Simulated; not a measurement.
**Ba3Nb2CdO9: the cell at several levels of theory**

Aim: relax Ba3Nb2CdO9 (database structure) with PBE and r2SCAN and see how far the functionals disagree on the cell.

Program: an electronic-structure code. PAW datasets, plane waves, zero pressure. Computed at 0 K without zero-point motion; spin polarisation is off.

## Step 1: The system as given

Space group P-3m1 (No. 164), trigonal; conventional cell a = 5.976 Å, c = 7.379 Å, 15.22 Å³ an atom. Ba has 12 O at 2.95–2.99 Å; Ba has 12 O at 2.99–3.08 Å; Nb has 6 O at 1.94–2.13 Å; Cd has 6 O at 2.28 Å; O has 1 Nb at 1.94 Å and 1 Cd at 2.28 Å.

As a file:

Space group P-3m1 (No. 164). a = 5.976 Å, b = 5.976 Å, c = 7.379 Å, α = 90.00°, β = 90.00°, γ = 120.00°
| atom | site | symmetry | x | y | z |
| --- | --- | --- | --- | --- | --- |
| Ba | 1a | -3m. | 0.0000 | 0.0000 | 0.0000 |
| Ba | 2d | 3m. | 0.3333 | 0.6667 | 0.6684 |
| Nb | 2d | 3m. | 0.3333 | 0.6667 | 0.1699 |
| Cd | 1b | -3m. | 0.0000 | 0.0000 | 0.5000 |
| O | 6i | .m. | 0.1761 | 0.8239 | 0.3140 |
| O | 3e | .2/m. | 0.5000 | 0.0000 | 0.0000 |

## Step 2: PBE: cell and atoms

input.yaml

```yaml
crystal:
  lattice:
    - [5.9763303452, 0.0, 0.0]
    - [-2.9881651726, 5.1756539003, 0.0]
    - [0.0, 0.0, 7.379276]
  atoms:
    - { symbol: Ba, position: [0.0, 0.0, 0.0] }
    - { symbol: Ba, position: [0.33333333, 0.66666667, 0.668422] }
    - { symbol: Ba, position: [0.66666667, 0.33333333, 0.331578] }
    - { symbol: Nb, position: [0.33333333, 0.66666667, 0.169896] }
    - { symbol: Nb, position: [0.66666667, 0.33333333, 0.830104] }
    - { symbol: Cd, position: [0.0, 0.0, 0.5] }
    - { symbol: O, position: [0.176135, 0.823865, 0.313985] }
    - { symbol: O, position: [0.823865, 0.176135, 0.686015] }
    - { symbol: O, position: [0.176135, 0.35227, 0.313985] }
    - { symbol: O, position: [0.823865, 0.64773, 0.686015] }
    - { symbol: O, position: [0.64773, 0.823865, 0.313985] }
    - { symbol: O, position: [0.35227, 0.176135, 0.686015] }
    - { symbol: O, position: [0.5, 0.0, 0.0] }
    - { symbol: O, position: [0.0, 0.5, 0.0] }
    - { symbol: O, position: [0.5, 0.5, 0.0] }
kpoints:
  mp_grid: { grid: [6, 6, 4] }
hamiltonian:
  xc: pbe
scf:
  occupations: { method: fermi_dirac, width: 0.02 }
relax:
  f_tol: 0.005
  cell: {}
```

The log of the run, cut to the lines that bear on the results:

```text
[...]
Pseudopotentials: kind: paw
Pseudopotential: Ba, paw, valence charge 10, recommended cutoff 420 eV (normal), Ba.paw
Pseudopotential: Nb, paw, valence charge 13, recommended cutoff 420 eV (normal), Nb.paw
Pseudopotential: Cd, paw, valence charge 20, recommended cutoff 420 eV (normal), Cd.paw
Pseudopotential: O, paw, valence charge 6, recommended cutoff 420 eV (normal), O.paw
Functional definition: PBE
[...]
Crystal: 15 atoms, lattice volume = 228.251 Å³
Basis set: ecut = 420 eV, 4417 PW (Γ), exchange–correlation on 80×80×100 points (8 copies of the dense FFT grid, shifted against one another)
Bands: 80, of which v1, the nominal top of the filled ones, is band 65 counted from 1 (64 counted from 0)
Symmetry: 12 space group operations
Space group: P-3m1 (ITA 164), of the structure as read, at distance tolerance 6.1e-5 Å
k-points: 24 of 144
[...]
SCF iter   1: F=—  HF=-40332.479365 eV  |F-HF|=—  |Δ(HF+E_count)|=         —  Δρ=1.04e-3  dr2=2.50e-3  ethr=1.77e-3  ⟨swp⟩=8.2  Hψ=9154  notcnv=0  defer=2
[...]
relax step   1: F+E_penalty+E_count = -40332.48356673 eV  Δ(F+E_penalty+E_count) = +0.000e0 eV  max|allowed force component| = 4.419e-1 eV/Å  Δτ_max = 0.0000 Å  P = -3.423 GPa  Ω = 228.251 Å³  (7 SCF iters, dr2 threshold 1.00e-7 eV, accepted)
[...]
  cell:  # Å, volume = 223.4743 Å³
    - [5.931398879537447, 4.021794261949093e-33, -5.9972117561280826e-18]
    - [-2.9656994397687235, 5.136742109657984, 2.998605878064038e-18]
    - [-7.40505932953928e-18, -3.963039921747011e-33, 7.334706875714622]
  atoms:
    - { symbol: Ba, position: [-1.2539217469527288e-20, -2.3566634623104945e-20, -1.0774520334461486e-19] }
    - { symbol: Ba, position: [0.3333333333333333, 0.6666666666666666, 0.6709976195262425] }
    - { symbol: Ba, position: [0.6666666666666666, 0.3333333333333333, 0.3290023804737576] }
    - { symbol: Nb, position: [0.3333333333333333, 0.6666666666666666, 0.17030931411984854] }
    - { symbol: Nb, position: [0.6666666666666666, 0.3333333333333333, 0.8296906858801515] }
    - { symbol: Cd, position: [-1.2539217469527179e-20, -2.3566634623104933e-20, 0.5] }
    - { symbol: O, position: [0.17668368948786978, 0.8233163105121304, 0.31309451601061294] }
    - { symbol: O, position: [0.8233163105121302, 0.17668368948786972, 0.6869054839893871] }
    - { symbol: O, position: [0.17668368948786972, 0.35336737897573944, 0.31309451601061294] }
    - { symbol: O, position: [0.8233163105121304, 0.6466326210242607, 0.6869054839893871] }
    - { symbol: O, position: [0.6466326210242608, 0.8233163105121304, 0.31309451601061294] }
    - { symbol: O, position: [0.3533673789757395, 0.17668368948786972, 0.6869054839893871] }
    - { symbol: O, position: [0.5, -2.356663462310491e-20, -1.0774520334461497e-19] }
    - { symbol: O, position: [1.206838764599559e-37, 0.5, -1.0774520334461505e-19] }
    - { symbol: O, position: [0.5, 0.5, -1.0774520334461475e-19] }
```

Run time: 9.7 s. Hardware: 1 × NVIDIA H100 80GB HBM3 with 2 threads of AMD EPYC 7R13 (Zen 3), shared host; peak host memory 1.3 GiB.

Step by step:

| step | energy change (meV/atom) | largest force (eV/Å) | pressure (GPa) | volume (Å³/atom) |
| --- | --- | --- | --- | --- |
| 1 | 0.0 | 0.4419 | -3.42 | 15.217 |
| 2 | -4.6 | 0.4097 | 1.52 | 14.748 |
| 3 | -5.1 | 0.1570 | 0.22 | 14.870 |
| 4 | -5.3 | 0.1105 | -0.10 | 14.910 |
| 5 | -5.3 | 0.0644 | -0.08 | 14.911 |
| 6 | -5.4 | 0.0020 | 0.01 | 14.910 |
| 7 | -4.5 | 0.0023 | -0.09 | 14.910 |
| 8 | -4.6 | 0.0031 | 0.00 | 14.898 |
| 9 | -4.5 | 0.0031 | 0.00 | 14.898 |

Step 7 solves the same cell on a plane-wave basis chosen anew, so the energy can jump there without a move.

The table lists every geometry solved, with passes on a fresh basis, whose energies don't compare exactly with the rows above.

|  | before | after | change |
| --- | --- | --- | --- |
| a (Å) | 5.976 | 5.931 | -0.75 % |
| c (Å) | 7.379 | 7.335 | -0.60 % |
| volume (Å³/atom) | 15.217 | 14.898 | -2.09 % |
| shortest distance (Å) | 1.944 | 1.920 | -1.22 % |
| space group | P-3m1 | P-3m1 | same |

## Step 3: Relaxing with r2SCAN

The cell of step 2 is the starting point.

input.yaml

```yaml
crystal:
  lattice:
    - [5.9313988795, 0.0, 0.0]
    - [-2.9656994398, 5.1367421097, 0.0]
    - [0.0, 0.0, 7.3347068757]
  atoms:
    - { symbol: Ba, position: [0.0, 0.0, 0.0] }
    - { symbol: Ba, position: [0.3333333333, 0.6666666667, 0.6709976195] }
    - { symbol: Ba, position: [0.6666666667, 0.3333333333, 0.3290023805] }
    - { symbol: Nb, position: [0.3333333333, 0.6666666667, 0.1703093141] }
    - { symbol: Nb, position: [0.6666666667, 0.3333333333, 0.8296906859] }
    - { symbol: Cd, position: [0.0, 0.0, 0.5] }
    - { symbol: O, position: [0.1766836895, 0.8233163105, 0.313094516] }
    - { symbol: O, position: [0.8233163105, 0.1766836895, 0.686905484] }
    - { symbol: O, position: [0.1766836895, 0.353367379, 0.313094516] }
    - { symbol: O, position: [0.8233163105, 0.646632621, 0.686905484] }
    - { symbol: O, position: [0.646632621, 0.8233163105, 0.313094516] }
    - { symbol: O, position: [0.353367379, 0.1766836895, 0.686905484] }
    - { symbol: O, position: [0.5, 0.0, 0.0] }
    - { symbol: O, position: [0.0, 0.5, 0.0] }
    - { symbol: O, position: [0.5, 0.5, 0.0] }
kpoints:
  mp_grid: { grid: [6, 6, 4] }
hamiltonian:
  xc: r2scan
scf:
  occupations: { method: fermi_dirac, width: 0.02 }
relax:
  f_tol: 0.005
  cell: {}
```

The log of the run:

```text
Engine: dft, x86_64-unknown-linux-gnu
Pseudopotentials: kind: paw
Pseudopotential: Ba, paw, valence charge 10, recommended cutoff 500 eV (meta_gga), Ba.paw
Pseudopotential: Nb, paw, valence charge 13, recommended cutoff 500 eV (meta_gga), Nb.paw
Pseudopotential: Cd, paw, valence charge 20, recommended cutoff 500 eV (meta_gga), Cd.paw
Pseudopotential: O, paw, valence charge 6, recommended cutoff 500 eV (meta_gga), O.paw
Functional definition: r2SCAN
  parameter k0 = 0.174
  parameter k1 = 0.065
  parameter a1 = 4.9479
  exchange = r2scan_x(k0 = k0, k1 = k1, a1 = a1)
  correlation = r2scan_c
Crystal: 15 atoms, lattice volume = 223.474 Å³
Basis set: ecut = 500 eV, 5655 PW (Γ), exchange–correlation on 180×180×216 points (64 copies of the dense FFT grid, shifted against one another)
Bands: 80, of which v1, the nominal top of the filled ones, is band 65 counted from 1 (64 counted from 0)
Symmetry: 12 space group operations
Space group: P-3m1 (ITA 164), of the structure as read, at distance tolerance 6.1e-5 Å
k-points: 24 of 144
Non-local potential: Ba, projectors of the file, l = 0: 3, l = 1: 2, l = 2: 2, l = 3: 2
Non-local potential: Nb, projectors of the file, l = 0: 3, l = 1: 2, l = 2: 2, l = 3: 1
Non-local potential: Cd, projectors of the file, l = 0: 3, l = 1: 2, l = 2: 2, l = 3: 1
Non-local potential: O, projectors of the file, l = 0: 2, l = 1: 2, l = 2: 1
PAW form: soft (Blöchl's): semilocal exchange-correlation on the pseudo side does not see the compensation charge
PAW frozen core: Ba, regenerated for the run's functional (the file was generated under x = pbe(κ = 0.804, μ = 0.2195149727645171), c = pbe(β = 0.06672455060314922))
PAW frozen core: Nb, regenerated for the run's functional (the file was generated under x = pbe(κ = 0.804, μ = 0.2195149727645171), c = pbe(β = 0.06672455060314922))
PAW frozen core: Cd, regenerated for the run's functional (the file was generated under x = pbe(κ = 0.804, μ = 0.2195149727645171), c = pbe(β = 0.06672455060314922))
PAW frozen core: O, regenerated for the run's functional (the file was generated under x = pbe(κ = 0.804, μ = 0.2195149727645171), c = pbe(β = 0.06672455060314922))
PAW one-centre angular grid: Ba, 302 points (default); XC on 160 Gauss nodes
PAW one-centre angular grid: Nb, 590 points (default); XC on 160 Gauss nodes
PAW one-centre angular grid: Cd, 590 points (default); XC on 160 Gauss nodes
PAW one-centre angular grid: O, 302 points (default); XC on 160 Gauss nodes
Initial density: superposition of atomic densities (neutral atoms: chi_scale 0, normalization atom), corrected by the library's trained network
Initial wavefunctions: pseudopotential atomic-orbital guess
Functional: x = r2scan, c = r2scan; τ floored in thin density (d = 2e-4 eV/Å³)
SCF iter   1: F=—  HF=-40426.938366 eV  |F-HF|=—  |Δ(HF+E_count)|=         —  Δρ=1.35e-2  dr2=5.80e-1  dr2_τ=7.02e-1  ethr=1.77e-3  ⟨swp⟩=8.7  Hψ=8374  notcnv=0  defer=2
preconditioner: auto → Resta (q_TF=auto, 2.493 Å⁻¹)  ε∞=4.7  [insulator: Δε(μ)=3.756 eV  Ē_g=12.891 eV  σ=0.020 eV  W_gap=1.00  n_scr=58 (ndim 8)  ℏωp=24.8 eV  f_vac=0.004  D(μ)=0.00/eV (n_scr^D=0)  ε∞_Penn≈4.7]
SCF iter   2: F=—  HF=-40427.140184 eV  |F-HF|=—  |Δ(HF+E_count)|=   2.02e-1  Δρ=6.30e-3  dr2=3.65e-2  dr2_τ=3.11e-2  ethr=4.46e-4  ⟨swp⟩=3.0  Hψ=3565  notcnv=0  defer=216
SCF iter   3: F=—  HF=-40427.137705 eV  |F-HF|=—  |Δ(HF+E_count)|=   2.48e-3  Δρ=2.83e-3  dr2=1.18e-2  dr2_τ=1.07e-3  ethr=2.81e-5  ⟨swp⟩=2.0  Hψ=3337  notcnv=0  defer=96
automatic band count: iteration 3 solves 75 bands in place of 80: the levels show a gap, and the empty bands left out lie too high to hold charge; the band table lists the bands solved (type scf.n_extra_bands for more)
SCF iter   4: F=—  HF=-40427.136141 eV  |F-HF|=—  |Δ(HF+E_count)|=   1.56e-3  Δρ=1.50e-3  dr2=2.84e-3  dr2_τ=3.21e-4  ethr=9.07e-6  ⟨swp⟩=2.0  Hψ=2848  notcnv=0  defer=96
SCF iter   5: F=—  HF=-40427.135873 eV  |F-HF|=—  |Δ(HF+E_count)|=   2.67e-4  Δρ=4.03e-4  dr2=2.18e-4  dr2_τ=3.45e-5  ethr=2.18e-6  ⟨swp⟩=2.0  Hψ=2819  notcnv=0  defer=96
SCF iter   6: F=—  HF=-40427.134974 eV  |F-HF|=—  |Δ(HF+E_count)|=   8.99e-4  Δρ=1.11e-4  dr2=1.82e-5  dr2_τ=2.21e-6  ethr=1.68e-7  ⟨swp⟩=2.0  Hψ=2823  notcnv=0  defer=96
SCF iter   7: F=—  HF=-40427.135753 eV  |F-HF|=—  |Δ(HF+E_count)|=   7.79e-4  Δρ=2.20e-5  dr2=1.02e-6  dr2_τ=1.20e-7  ethr=1.40e-8  ⟨swp⟩=2.0  Hψ=3084  notcnv=0  defer=96
SCF iter   8: F=-40427.135754 eV  HF=-40427.135754 eV  |F-HF|=3.14e-9  |Δ(HF+E_count)|=   2.58e-7  Δρ=5.76e-6  dr2=5.81e-8  dr2_τ=7.44e-9  ethr=7.69e-11  ⟨swp⟩=3.9  Hψ=7994  notcnv=0
SCF 1 converged in 8 iterations: F = -40427.135754 eV  dr2 = 5.81e-8
relax step   1: F+E_penalty+E_count = -40427.13575356 eV  Δ(F+E_penalty+E_count) = +0.000e0 eV  max|allowed force component| = 1.570e-1 eV/Å  Δτ_max = 0.0000 Å  P = -3.113 GPa  Ω = 223.474 Å³  (8 SCF iters, dr2 threshold 1.00e-7 eV, accepted)
[... from here on, the SCF cycles and remarks between the steps are left out ...]
relax step   2: F+E_penalty+E_count = -40427.16743726 eV  Δ(F+E_penalty+E_count) = -3.168e-2 eV  max|allowed force component| = 3.459e-1 eV/Å  Δτ_max = 0.0414 Å  P = +1.707 GPa  Ω = 215.905 Å³  energy of the carried Pulay correction = +3.049e-3 eV  (7 SCF iters, dr2 threshold 1.50e-6 eV, accepted)
relax step   3: F+E_penalty+E_count = -40427.17928903 eV  Δ(F+E_penalty+E_count) = -1.185e-2 eV  max|allowed force component| = 2.466e-1 eV/Å  Δτ_max = 0.0480 Å  P = +0.223 GPa  Ω = 218.344 Å³  energy of the carried Pulay correction = +2.055e-3 eV  (7 SCF iters, dr2 threshold 1.50e-6 eV, accepted)
relax step   4: F+E_penalty+E_count = -40427.18533972 eV  Δ(F+E_penalty+E_count) = -6.051e-3 eV  max|allowed force component| = 7.464e-2 eV/Å  Δτ_max = 0.0266 Å  P = -0.136 GPa  Ω = 218.805 Å³  energy of the carried Pulay correction = +1.869e-3 eV  (6 SCF iters, dr2 threshold 1.50e-6 eV, accepted)
relax step   5: F+E_penalty+E_count = -40427.18574535 eV  Δ(F+E_penalty+E_count) = -4.056e-4 eV  max|allowed force component| = 4.390e-2 eV/Å  Δτ_max = 0.0014 Å  P = +0.022 GPa  Ω = 218.562 Å³  energy of the carried Pulay correction = +1.967e-3 eV  (4 SCF iters, dr2 threshold 3.48e-7 eV, accepted)
relax step   6: F+E_penalty+E_count = -40427.18579552 eV  Δ(F+E_penalty+E_count) = -5.017e-5 eV  max|allowed force component| = 1.765e-2 eV/Å  Δτ_max = 0.0016 Å  P = +0.001 GPa  Ω = 218.540 Å³  energy of the carried Pulay correction = +1.976e-3 eV  (5 SCF iters, dr2 threshold 1.20e-7 eV, accepted)
relax step   7: F+E_penalty+E_count = -40427.18590020 eV  Δ(F+E_penalty+E_count) = -1.047e-4 eV  max|allowed force component| = 6.529e-3 eV/Å  Δτ_max = 0.0015 Å  P = +0.026 GPa  Ω = 218.514 Å³  energy of the carried Pulay correction = +1.986e-3 eV  (5 SCF iters, dr2 threshold 1.95e-8 eV, accepted)
relax step   8: F+E_penalty+E_count = -40427.18591709 eV  Δ(F+E_penalty+E_count) = -1.688e-5 eV  max|allowed force component| = 2.821e-4 eV/Å  Δτ_max = 0.0022 Å  P = +0.001 GPa  Ω = 218.547 Å³  energy of the carried Pulay correction = +1.973e-3 eV  (7 SCF iters, dr2 threshold 2.66e-9 eV, accepted)
relax step   9: F+E_penalty+E_count = -40427.18391327 eV  Δ(F+E_penalty+E_count) = +2.004e-3 eV  max|allowed force component| = 4.502e-4 eV/Å  Δτ_max = 0.0000 Å  P = +0.005 GPa  Ω = 218.547 Å³  stress off target by 6.05e-3 GPa  SCF on the basis re-selected at this cell (its energy is not comparable with the rows above)  (5 SCF iters)
basis re-selected at this cell: Δ(F+E_penalty+E_count) = +2.004e-3 eV, ΔP = +0.005 GPa vs the last step (what re-selecting the basis moved, of the pressure what is left beyond the Pulay correction that the steps carried, after the strain that the cell walked since its last selection, with what the two solves' SCF thresholds leave and, on support functions, any second-order correction that the steps lacked; it is no measure of the basis error at this ecutwfc). This SCF's stress stands 6.05e-3 GPa from its target on what of the cell is left free (relax.cell.stress_tol is 5.00e-2 GPa) and its largest allowed force component is 4.50e-4 eV/Å (relax.f_tol is 5.00e-3 eV/Å): within both
SCF converged after 5 iterations
Free energy (F): -40427.183913 eV
Harris-Foulkes:  -40427.183913 eV  (|F-HF|=2.18e-11)
Internal energy: -40427.183913 eV  (E = F + TS)
E sigma→0 (E₀):  -40427.183913 eV
Fermi energy:    11.381290 eV
--- Per-component energies (eV) ---
  E_band       = -753.769471
  E_kinetic    = 3391.915146
  E_local      = -9484.983817  (includes V_loc(G=0)·N_el)
  E_nonlocal   = 857.029910
  E_hartree    = 3845.355693
  E_xc         = -1649.334970
  E_vxc        = -2125.218895  (∫ρ·V_xc dr)
  E_paw        = -27478.294832  (= ΣΔE_a)
  E_vpaw       = -1212.766858  (= ΣTr[D̂ρ^β])
  E_aug_tail   = 0.009244  (compensation charges beyond the density's cutoff)
  E_vtau       = 129.534107  (kinetic-family band-sum trace: ∫τ·v_τ [+ j·A + Jᵃ·Aᵃ] dr)
  E_ewald      = -9907.854435
  E_core_change = -1.025853  (= ΣΔE_core)
  E_smearing   = -0.000000  (= −TS)
  E_closure    = 0.000000  (closes the sum)
  Σ components = -40427.183913   (vs F -40427.183913, Δ=0.00e0)
--- Forces (eV/Å), atoms counted from 1 ---
  atom   1  Ba     0.00000000     0.00000000     0.00000000
  atom   2  Ba    -0.00000000    -0.00000000     0.00014550
  atom   3  Ba     0.00000000     0.00000000    -0.00014550
  atom   4  Nb     0.00000000     0.00000000    -0.00045018
  atom   5  Nb    -0.00000000    -0.00000000     0.00045018
  atom   6  Cd     0.00000000    -0.00000000     0.00000000
  atom   7  O     -0.00016823     0.00009713     0.00035391
  atom   8  O      0.00016823    -0.00009713    -0.00035391
  atom   9  O      0.00000000    -0.00019425     0.00035391
  atom  10  O     -0.00000000     0.00019425    -0.00035391
  atom  11  O      0.00016823     0.00009713     0.00035391
  atom  12  O     -0.00016823    -0.00009713    -0.00035391
  atom  13  O     -0.00000000    -0.00000000     0.00000000
  atom  14  O     -0.00000000     0.00000000     0.00000000
  atom  15  O     -0.00000000    -0.00000000     0.00000000
  max |Σ_I F_I| component: 6.94e-18 eV/Å
--- Stress (GPa, compression-positive) ---
        0.006051       0.000000       0.000000
        0.000000       0.006051       0.000000
        0.000000       0.000000       0.004321
  P = ⅓ Tr σ = 0.0055 GPa (0.055 kbar)
--- Band table (eV; the first three rows and the last of 24) ---
  k-point 0: bands = ["-92.6722", "-52.8876", "-52.8876", "-52.8548", "-46.4962", "-46.4945", "-21.9814", "-21.9814", "-21.9739", "-21.9432", "-21.9432", "-21.9326", "-16.3664", "-16.2873", "-15.9423", "-8.0343", "-7.6669", "-7.6669", "-7.5713", "-7.3637", "-7.3637", "-7.1487", "-6.9766", "-6.9766", "-1.3957", "-1.3957", "-1.3028", "-1.3028", "-1.1665", "-1.1343", "-0.9230", "-0.9230", "-0.7820", "3.2517", "3.2517", "3.5714", "3.6337", "3.6337", "5.3559", "5.3559", "5.6803", "5.8303", "6.2233", "6.5551", "6.5551", "6.9521", "7.2732", "7.2732", "7.5345", "7.5582", "7.5582", "8.2253", "8.2253", "8.4918", "8.5148", "8.5148", "8.8258", "8.8258", "9.0941", "9.1280", "9.1730", "9.1730", "9.3239", "9.3239", "9.4475", "13.1140", "13.2981", "13.2981", "14.6760", "14.6760", "14.7556", "14.9105", "14.9105", "15.7157", "16.8914", "16.8914", "17.1888", "17.1888", "17.1957", "17.2496"]
[... 3 lines left out ...]
--- Relaxed structure (8 steps of the walk, 8 accepted, 1 SCFs on fresh bases) ---
  F+E_penalty+E_count = -40427.18391327 eV   max|allowed force component| = 4.502e-4 eV/Å   (the final SCF, on the basis selected at the relaxed cell)
  cell:  # Å, volume = 218.5471 Å³
    - [5.890896678684641, 2.8670387678752952e-11, -2.84703341626153e-29]
    - [-2.94544833936715, 5.101666174795938, -5.064991566560176e-18]
    - [-3.7463177803187315e-34, -7.232254934276761e-18, 7.27196160147461]
  atoms:
    - { symbol: Ba, position: [-3.705461236049549e-20, -1.1960523186679556e-20, -1.340217116210762e-19] }
    - { symbol: Ba, position: [0.33333333333333337, 0.6666666666666667, 0.667530903898314] }
    - { symbol: Ba, position: [0.6666666666666667, 0.3333333333333333, 0.3324690961016858] }
    - { symbol: Nb, position: [0.33333333333333337, 0.6666666666666667, 0.17002257881352065] }
    - { symbol: Nb, position: [0.6666666666666667, 0.3333333333333333, 0.8299774211864793] }
    - { symbol: Cd, position: [-3.705461236049606e-20, -1.1960523186679417e-20, 0.49999999999999994] }
    - { symbol: O, position: [0.17664944160808174, 0.8233505583919181, 0.3141473690170722] }
    - { symbol: O, position: [0.8233505583919184, 0.17664944160808177, 0.6858526309829276] }
    - { symbol: O, position: [0.17664944160808177, 0.35329888321616354, 0.3141473690170722] }
    - { symbol: O, position: [0.8233505583919183, 0.6467011167838366, 0.6858526309829276] }
    - { symbol: O, position: [0.6467011167838366, 0.8233505583919186, 0.3141473690170722] }
    - { symbol: O, position: [0.35329888321616354, 0.17664944160808174, 0.6858526309829276] }
    - { symbol: O, position: [0.49999999999999994, -1.1960523555363171e-20, -1.3402171162107614e-19] }
    - { symbol: O, position: [5.551115123125783e-17, 0.49999999999999994, -1.340217116210762e-19] }
    - { symbol: O, position: [0.5, 0.49999999999999994, -1.3402171162107657e-19] }
```

Run time: 13 s. Hardware: 1 × NVIDIA H100 80GB HBM3 with 2 threads of AMD EPYC 7R13 (Zen 3), shared host; peak host memory 1.5 GiB.

Step by step:

| step | energy change (meV/atom) | largest force (eV/Å) | pressure (GPa) | volume (Å³/atom) |
| --- | --- | --- | --- | --- |
| 1 | 0.0 | 0.1570 | -3.11 | 14.898 |
| 2 | -2.1 | 0.3459 | 1.71 | 14.394 |
| 3 | -2.9 | 0.2466 | 0.22 | 14.556 |
| 4 | -3.3 | 0.0746 | -0.14 | 14.587 |
| 5 | -3.3 | 0.0439 | 0.02 | 14.571 |
| 6 | -3.3 | 0.0177 | 0.00 | 14.569 |
| 7 | -3.3 | 0.0065 | 0.03 | 14.568 |
| 8 | -3.3 | 0.0003 | 0.00 | 14.570 |
| 9 | -3.2 | 0.0004 | 0.01 | 14.570 |

Step 9 solves the same cell on a plane-wave basis chosen anew, so the energy can jump there without a move.

The table lists every geometry solved, with passes on a fresh basis, whose energies don't compare exactly with the rows above.

```
                       before   after   change
                a (Å)   5.931   5.891  -0.68 %
                c (Å)   7.335   7.272  -0.86 %
     volume (Å³/atom)  14.898  14.570  -2.20 %
shortest distance (Å)   1.920   1.912  -0.44 %
          space group   P-3m1   P-3m1     same
```

## Step 4: Results

| level | a (Å) | c (Å) | volume (Å³/atom) | space group | SCF geometries |
| --- | --- | --- | --- | --- | --- |
| PBE | 5.931 | 7.335 | 14.898 | P-3m1 | 9 |
| r2SCAN | 5.891 | 7.272 | 14.570 | P-3m1 | 9 |

What this shows: The first relaxation changed the volume by -2.1 % from the start. r2SCAN gives the smallest cell and PBE the largest; they differ by 2.3 % in volume, a mean of 0.7 % in length.
